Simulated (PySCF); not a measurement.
# 2-methyl-1-fluorobenzene: geometry, NMR shifts and spin-spin couplings

Aim: predict the NMR shifts and spin-spin couplings of 2-methyl-1-fluorobenzene (`Cc1ccccc1F`).

Programs: PySCF 2.14.0, with density-fitted response routines of our own. Each step states its level of theory. These are calculated values for one molecule in the gas phase, unless marked as measured. Atoms count from 0, in the outputs and in this text.

**1. The molecule as given**

15 atoms, charge 0, multiplicity 1; geometry from: MMFF94s.

Bonds of the start (Å): C0–C1 1.50, C1–C2 1.40, C2–C3 1.40, C3–C4 1.40, C4–C5 1.39, C5–C6 1.39, C6–F7 1.34, C6–C1 1.40, C0–H8 1.09, C0–H9 1.10, C0–H10 1.10, C2–H11 1.09, C3–H12 1.09, C4–H13 1.09, C5–H14 1.09.

**2. Geometry optimisation at PBE0-D3(BJ)/def2-SVP**

The job: settings as JSON, then the geometry in Å.

```
{"job": {"xc": "PBE0", "basis": "def2-SVP", "d3": "d3bj", "grid": 1, "kind": "geom"}, "charge": 0, "multiplicity": 1}
C     -2.204705    -0.155119    -0.114402
C     -0.710526    -0.068457    -0.059009
C      0.079165    -1.224196    -0.017180
C      1.471283    -1.125732     0.062398
C      2.085886     0.126021     0.110316
C      1.307328     1.281334     0.082440
C     -0.078394     1.176139     0.002834
F     -0.811820     2.298691    -0.013416
H     -2.626183    -0.007717     0.884735
H     -2.530614    -1.131099    -0.489199
H     -2.611706     0.604221    -0.790288
H     -0.383575    -2.208191    -0.046932
H      2.077057    -2.028490     0.089707
H      3.168383     0.199889     0.173169
H      1.768419     2.262706     0.124827
```

Started as:

```bash
$ OMP_NUM_THREADS=1 python probes_run.py task.json out
```

The driver reads the jobs from task.json and runs them one after another.

**Question.** This job is followed by: GIAO PBE0/pcSseg-1 NMR shielding, non-relativistic, gas phase; B3LYP/pcJ-1 indirect spin-spin coupling, non-relativistic, gas phase. What will the session give for the following? point group; rotational constants (main isotopes); 13C shifts against TMS (PBE0/pcSseg-1); 1H shifts against TMS (PBE0/pcSseg-1, means over atoms taken as alike); 19F shifts against CFCl3 (PBE0/pcSseg-1); largest coupling of the table (B3LYP/pcJ-1).

**Answer**, as computed:

| quantity | value |
| --- | --- |
| point group | C1 |
| rotational constants (main isotopes) | 3.26, 2.18, 1.32 GHz |
| 13C shifts against TMS (PBE0/pcSseg-1) | 169.1, 136.7, 133.0, 130.3, 128.5, 119.8, 17.7 ppm |
| 1H shifts against TMS (PBE0/pcSseg-1, means over atoms taken as alike) | 7.30, 7.29, 7.13, 7.09, 2.33 ppm |
| 19F shifts against CFCl3 (PBE0/pcSseg-1) | -113.5 ppm |
| measured, and computed on the same scale | F7 δ -118.2, -113.5 ppm |
| largest coupling of the table (B3LYP/pcJ-1) | 1J(C,F) C6–F7, -310.3 Hz |

In words: Relaxing lowered the energy by 0.031 eV in 6 steps; the close pair that moved most is C0–H8, from 1.094 to 1.102 Å. The one measured 19F shift is missed by +4.7 ppm (computed less measured, unscaled). Vibration, temperature and solvent are missing from the calculation, and it holds one conformer, so part of the miss against the measured shifts is not the functional's. NICS(1)zz of -28 ppm above the planar ring from C1 marks a diatropic (aromatic) ring current. Of the pairs tabulated at B3LYP/pcJ-1, C6–F7 couples most strongly (-310.3 Hz; Fermi contact -305.6 Hz). The 4 measured couplings differ from the computed sizes by 18.9 Hz on average; vibrational averaging and surroundings are not included.

**Sources of the measured values.**

From G. Saielli, R. Bini, A. Bagno, Computational 19F NMR. 2. Organic compounds, RSC Adv. 2014, ESI (exp. from Berger-Braun-Kalinowski 1994 and Everett 1995): 19F shift of F7 against CFCl3 (phase not stated) -118.2 ppm.

Wall times with 15 atoms in the input: PBE0/pcSseg-1 NMR shielding, 19 s; B3LYP/pcJ-1 indirect spin-spin coupling, 42 s; PBE0-D3(BJ)/def2-SVP geometry optimisation, 48 s. They ran on one thread (processor not recorded). This isn't a like-for-like benchmark.
